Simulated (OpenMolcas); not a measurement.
**Pd⁵⁺ among point charges: CASSCF and CASPT2 levels and susceptibility**

How does a field of 5 point charges split the states of Pd⁵⁺, and what χT follows?

Program: OpenMolcas 26.06. Level of theory: state-averaged CASSCF and CASPT2, spin-orbit coupling by RASSI with atomic mean-field integrals. These are calculated values, not measurements, unless marked.

**1. The system**

```
Species                           : Pd⁵⁺ (palladium, Z = 46, 41 electrons)
Basis                             : ANO-RCC-VDZP [6s5p3d1f], 43 functions
Scalar Hamiltonian                : DKH2, point nucleus
Inactive shells                   : 1s 2s 2p 3s 3p 3d 4s 4p
Active space                      : 5 electrons in 5 orbitals (4d)
Some configurations of this space : 4d⁵
Orbitals                          : optimised for each spin and parity, averaged over all roots
```

The outer shells:

4d5
```
4d [↑ ][↑ ][↑ ][↑ ][↑ ]
```

The ion sits among 5 point charges of -2 e arranged as a trigonal bipyramid (D3h), 2.12 Å from the ion, with the axial distance 2.544 Å.

The work runs as a chain of OpenMolcas steps in one folder; each step below is one input file. Labels, J, g values, rates, χT and fits are worked out afterwards by a script from the matrices that RASSI stores.

**2. One- and two-electron integrals**

a.inp reads:

```
&GATEWAY
Coord
1

Pd 0.0 0.0 0.0
Basis=ANO-RCC-VDZP
Group=NoSym
NoMove
AngMom=0.0 0.0 0.0
AMFI
XField
5 Angstrom 0
2.120000 0.000000 0.000000 -2.000000
-1.060000 1.835974 0.000000 -2.000000
-1.060000 -1.835974 0.000000 -2.000000
0.000000 0.000000 2.544000 -2.000000
0.000000 0.000000 -2.544000 -2.000000
&SEWARD
```

Command:

```
$ OMP_NUM_THREADS=1 MOLCAS_MEM=1689 MOLCAS_PROJECT=a pymolcas a.inp > a.log
```

Standard output:

```text
Basis set label: PD.ANO-RCC...6S5P3D1F.

      Electronic valence basis set:
      ------------------
      Associated Effective Charge  46.000000 au
      Associated Actual Charge     46.000000 au
      Nuclear Model: Point charge

      Shell  nPrim  nBasis  Cartesian Spherical Contaminant
         s      21       6        X
         p      18       5        X
         d      13       3                 X
         f       6       1                 X
                  Relativistic Douglas-Kroll-Hess integrals:
                    - DKH order of Hamiltonian: 2
                    - DKH order of Properties : 0
                  Atomic mean-field integrals
```

**3. Reference wave functions, sextets, 1 root**

a.inp reads:

```
&RASSCF
FileOrb=start.orb
Symmetry=1
Spin=6
nActEl=5 0 0
Inactive=18
Ras2=5
CIRoot=1 1 1
SDav=1
CIMx=300
Iter=120 100
PrWF=0.3
OrbListing=Nothing
MaxOrb=0
>>> COPY $Project.JobIph JOB001
```

start.orb holds the contracted functions of the basis, ordered by shell, or the orbitals of the step before.

Standard output:

```text
Wave function specifications:
      -----------------------------

      Number of closed shell electrons          36
      Number of electrons in active shells       5
      Max number of holes in RAS1 space          0
      Max nr of electrons in RAS3 space          0
      Number of inactive orbitals               18
      Number of active orbitals                  5
      Number of secondary orbitals              20
      Spin quantum number                      2.5
      State symmetry                             1
Orbital specifications:
      -----------------------

      Symmetry species                           1
                                                 a
      Frozen orbitals                            0
      Inactive orbitals                         18
      Active orbitals                            5
      RAS1 orbitals                              0
      RAS2 orbitals                              5
      RAS3 orbitals                              0
      Secondary orbitals                        20
      Deleted orbitals                           0
      Number of basis functions                 43
      Number of CSFs                             1
      Number of root(s) required                 1
      Iter CI   SX   CI       RASSCF       Energy    max ROT     max BLB   max BLB  Level Ln srch  Step   QN
          iter iter root      energy       change     param      element    value   shift minimum  type update
 Nr of preliminary CI iterations:   1
      Total energies have been shifted. Add                -5000.00 au
        1   1    7    1   -46.46076684    0.00E+00   2.46E-01*  16  26 1  7.50E-01*  0.00   0.00    SX    NO
        2   1    8    1   -47.54256192   -1.08E+00*  4.35E-02   18  31 1  1.82E-01*  0.00   0.00    SX    NO
        3   1    7    1   -47.57286657   -3.03E-02*  2.08E-03   18  31 1  2.51E-02*  0.00   0.00    SX    NO
        4   1    6    1   -47.57311535   -2.49E-04*  1.09E-03   22  35 1  1.82E-03*  0.00   0.00    SX    NO
        5   1    5    1   -47.57312392   -8.57E-06*  1.92E-04   18  31 1  8.81E-04*  0.00   0.79    QN   YES
        6   1    4    1   -47.57312467   -7.49E-07* -1.23E-05   17  19 1 -2.99E-05   0.00   1.01    QN   YES
        7   1    3    1   -47.57312467   -1.40E-09   4.44E-06   16  23 1  8.29E-06   0.00   1.23    QN   YES
      Convergence after  7 iterations
        8   1    3    1   -47.57312467   -8.09E-11   4.44E-06   18  28 1  9.79E-07   0.00   1.23    QN   YES
      Natural orbitals and occupation numbers for root  1
      sym 1:   1.000000   1.000000   1.000000   1.000000   1.000000
::    RASSCF root number  1 Total energy:  -5047.57312467
```

**4. CASSCF: quartets, 24 roots**

a.inp reads:

```
&RASSCF
FileOrb=start.orb
Symmetry=1
Spin=4
nActEl=5 0 0
Inactive=18
Ras2=5
CIRoot=24 24 1
SDav=24
CIMx=300
Iter=120 100
PrWF=0.3
OrbListing=Nothing
MaxOrb=0
>>> COPY $Project.JobIph JOB002
```

Standard output (excerpt; [...] marks lines left out):

```text
[...]
      Number of active orbitals                  5
[...]
      Spin quantum number                      1.5
[...]
      Active orbitals                            5
[...]
      Number of CSFs                            24
      Number of root(s) required                24
[...]
      Convergence after  7 iterations
[...]
      Natural orbitals and occupation numbers for root  1
      sym 1:   0.563212   1.431960   1.067199   0.932801   1.004827
      Natural orbitals and occupation numbers for root  2
      sym 1:   0.932801   1.431960   0.563212   1.067199   1.004827
      Natural orbitals and occupation numbers for root  3
      sym 1:   0.887268   1.112732   1.000000   1.112732   0.887268
::    RASSCF root number  1 Total energy:  -5047.42462115
::    RASSCF root number  2 Total energy:  -5047.42462115
::    RASSCF root number  3 Total energy:  -5047.42381807
[...]
::    RASSCF root number 21 Total energy:  -5047.32173865
::    RASSCF root number 22 Total energy:  -5047.32173479
::    RASSCF root number 23 Total energy:  -5047.32156234
::    RASSCF root number 24 Total energy:  -5047.32156234
```

**5. CASSCF: doublets, 75 roots**

a.inp reads:

```
&RASSCF
FileOrb=start.orb
Symmetry=1
Spin=2
nActEl=5 0 0
Inactive=18
Ras2=5
CIRoot=75 75 1
SDav=75
CIMx=300
Iter=120 100
PrWF=0.3
OrbListing=Nothing
MaxOrb=0
>>> COPY $Project.JobIph JOB003
```

Standard output (excerpt; [...] marks lines left out):

```text
[...]
      Number of active orbitals                  5
[...]
      Spin quantum number                      0.5
[...]
      Active orbitals                            5
[...]
      Number of CSFs                            75
      Number of root(s) required                75
[...]
      Convergence after  6 iterations
[...]
      Natural orbitals and occupation numbers for root  1
      sym 1:   1.289916   1.289809   1.009443   0.672137   0.738695
      Natural orbitals and occupation numbers for root  2
      sym 1:   0.738695   1.289809   0.672137   1.289916   1.009443
      Natural orbitals and occupation numbers for root  3
      sym 1:   0.911928   1.185768   0.804608   1.185768   0.911927
::    RASSCF root number  1 Total energy:  -5047.35950035
::    RASSCF root number  2 Total energy:  -5047.35950035
::    RASSCF root number  3 Total energy:  -5047.35867635
[...]
::    RASSCF root number 27 Total energy:  -5047.30991628
::    RASSCF root number 28 Total energy:  -5047.30979355
::    RASSCF root number 29 Total energy:  -5047.30979354
::    RASSCF root number 30 Total energy:  -5047.30860378
```

**6. State interaction with spin-orbit coupling**

a.inp reads:

```
&RASSI
NrOfJobIphs=3 1 24 75
1
1 2 3 4 5 6 7 8 9 10 11 12 13 14 15 16 17 18 19 20 21 22 23 24
1 2 3 4 5 6 7 8 9 10 11 12 13 14 15 16 17 18 19 20 21 22 23 24 25 26 27
28 29 30 31 32 33 34 35 36 37 38 39 40 41 42 43 44 45 46 47 48 49 50 51
52 53 54 55 56 57 58 59 60 61 62 63 64 65 66 67 68 69 70 71 72 73 74 75
IphNames
JOB001
JOB002
JOB003
EJob
SpinOrbit
DIPRint=1.0
SOCoupling=1000.0
Subsets=2
Property=9
'ANGMOM' 1 'ANGMOM' 2 'ANGMOM' 3 'MLTPL  1' 1 'MLTPL  1' 2 'MLTPL  1' 3
'AMFI' 1 'AMFI' 2 'AMFI' 3
SOProperty=3
'ANGMOM' 1 'ANGMOM' 2 'ANGMOM' 3
```

Standard output (excerpt; [...] marks lines left out):

```text
SPIN-FREE ENERGIES:
  (Shifted by EMIN (a.u.) =      -5047.5731246728)
 SF State       Relative EMIN(au)   Rel lowest level(eV)    D:o, cm**(-1)      L_eff
     1             0.0000000000        0.0000000000              0.0000         0.0
     2             0.1485035178        4.0409865825          32592.7548         3.9
     3             0.1485035178        4.0409865825          32592.7548         3.9
     4             0.1493066066        4.0628397408          32769.0124         4.0
     5             0.1493309806        4.0635029904          32774.3619         4.0
     6             0.1504577651        4.0941643605          33021.6625         4.0
     7             0.1504577651        4.0941643605          33021.6625         4.0
     8             0.1505909780        4.0977892684          33050.8994         4.0
     9             0.1508891776        4.1059036910          33116.3466         4.0
    10             0.1508891776        4.1059036910          33116.3466         4.0
[...]
Eigenvalues of complex Hamiltonian:
   -----------------------------------
  (Shifted by EMIN (a.u.) =      -5047.5731246728)
 SO State       Relative EMIN(au)   Rel lowest level(eV)    D:o, cm**(-1)     J-value
     1            -0.0024880204        0.0000000000              0.0000         2.5
     2            -0.0024880204        0.0000000000              0.0000         2.5
     3            -0.0024851496        0.0000781201              0.6301         2.1
     4            -0.0024851496        0.0000781201              0.6301         2.1
     5            -0.0024783528        0.0002630710              2.1218         1.2
     6            -0.0024783528        0.0002630710              2.1218         1.2
     7             0.1425861332        3.9476688287          31840.0964         2.5
     8             0.1425861332        3.9476688287          31840.0964         2.5
     9             0.1438362571        3.9816864324          32114.4669         2.7
    10             0.1438362571        3.9816864324          32114.4669         2.7
    11             0.1454424091        4.0253920550          32466.9765         3.3
[...]
```

These steps: 26 s of run time, 1 thread of Arm Neoverse V1, shared host.

States without spin-orbit coupling:

| state | degeneracy | E (cm-1) | free-ion L (%) |
| --- | --- | --- | --- |
| 6A1 | 1 | 0 | S (100) |
| 4E | 2 | 32593 | G (93) |
| 4A2 | 1 | 32769 | G (99) |
| 4A1 | 1 | 32774 | G (99) |
| 4E | 2 | 33022 | G (100) |
| 4A1 | 1 | 33051 | G (100) |
| 4E | 2 | 33116 | G (100) |
| 4E | 2 | 38528 | P (70) |
| 4A2 | 1 | 38695 | P (100) |
| 4E | 2 | 40559 | D (100) |
| 4A1 | 1 | 40727 | D (100) |
| 4E | 2 | 40904 | D (75) |
| 2E | 2 | 46885 | I (94) |
| 2A1 | 1 | 47066 | I (96) |
| 2A2 | 1 | 47069 | I (96) |
| 2E | 2 | 47136 | I (98) |
| 2E | 2 | 47271 | I (98) |
| 2A1 | 1 | 47297 | I (100) |
| doublet | 2 | 47426 | I (100) |
| 2E | 2 | 47445 | I (100) |
| 2E | 2 | 52970 | D (71) |
| 2E | 2 | 53226 | D (74) |
| 2A1 | 1 | 53972 | D (100) |
| 2A1 | 1 | 54740 | F (88) |

With spin-orbit coupling:

```csv
E (cm-1),Degeneracy,Label,2S+1,g
0.0,2,E1/2,6,2.00 5.99 5.99
0.6,2,E3/2,6,0.00 0.00 5.99
2.1,2,E1/2,6,0.00 0.00 9.98
31840,2,E3/2,4,0.00 0.00 1.94
32114,2,E1/2,4,0.39 0.39 1.85
32467,2,E1/2,4,0.02 0.02 6.19
32535,2,E3/2,4,0.00 0.00 2.19
32546,2,E1/2,4,0.68 0.68 1.57
32565,2,E1/2,4,0.02 0.02 3.48
32794,2,E1/2,4,0.64 3.57 3.57
32824,2,E1/2,4,1.25 1.25 4.22
32831,2,E1/2,4,1.25 1.25 7.24
32919,2,E3/2,4,0.00 0.00 10.95
32926,2,E3/2,4,0.00 0.00 2.75
33055,2,E1/2,4,0.06 0.06 5.71
33058,2,E1/2,4,1.26 1.34 1.34
33136,2,E1/2,4,0.01 0.01 7.48
33155,2,E1/2,4,0.00 0.00 13.96
33199,2,E3/2,4,0.00 0.00 4.85
33270,2,E1/2,4,0.03 0.03 8.80
33468,2,E3/2,4,0.00 0.00 10.66
35581,2,E1/2,4,1.74 4.46 4.46
36183,2,E3/2,4,0.00 0.00 4.82
36655,2,E1/2,4,1.90 3.36 3.36
```

The table of states holds 24 of 66 computed; the rest, higher up, is left out. Labels of spin-orbit levels are those of the rotation subgroup (D3 for D3h). Principal g values are given for doublets only; a zero marks a field direction without first-order Zeeman splitting.

Powder χT (cm³ K/mol): 4.28 at 2 K, 4.35 at 5 K, 4.36 at 10 K, 4.36 at 20 K, 4.36 at 50 K, 4.36 at 100 K, 4.36 at 150 K, 4.36 at 200 K, 4.36 at 250 K, 4.36 at 300 K.

Orbitals of the lowest block (energies include the constant potential of the surroundings):

| shell | space | energy (hartree) | mean occupation | ⟨r²⟩ (bohr²) |
| --- | --- | --- | --- | --- |
| 1s | inactive | -899.6271 | 2.000 | 0.00133 |
| 2s | inactive | -134.9696 | 2.000 | 0.0224 |
| 2p | inactive | -120.9022 | 6.000 | 0.0177 |
| 3s | inactive | -26.1408 | 2.000 | 0.163 |
| 3p | inactive | -21.3849 | 6.000 | 0.165 |
| 3d | inactive | -13.8054 | 10.000 | 0.151 |
| 4s | inactive | -4.3112 | 2.000 | 1.02 |
| 4p | inactive | -2.8057 | 6.000 | 1.15 |
| 4d | RAS2 |  | 5.000 | 1.68 |

[end of part 1 of 2]
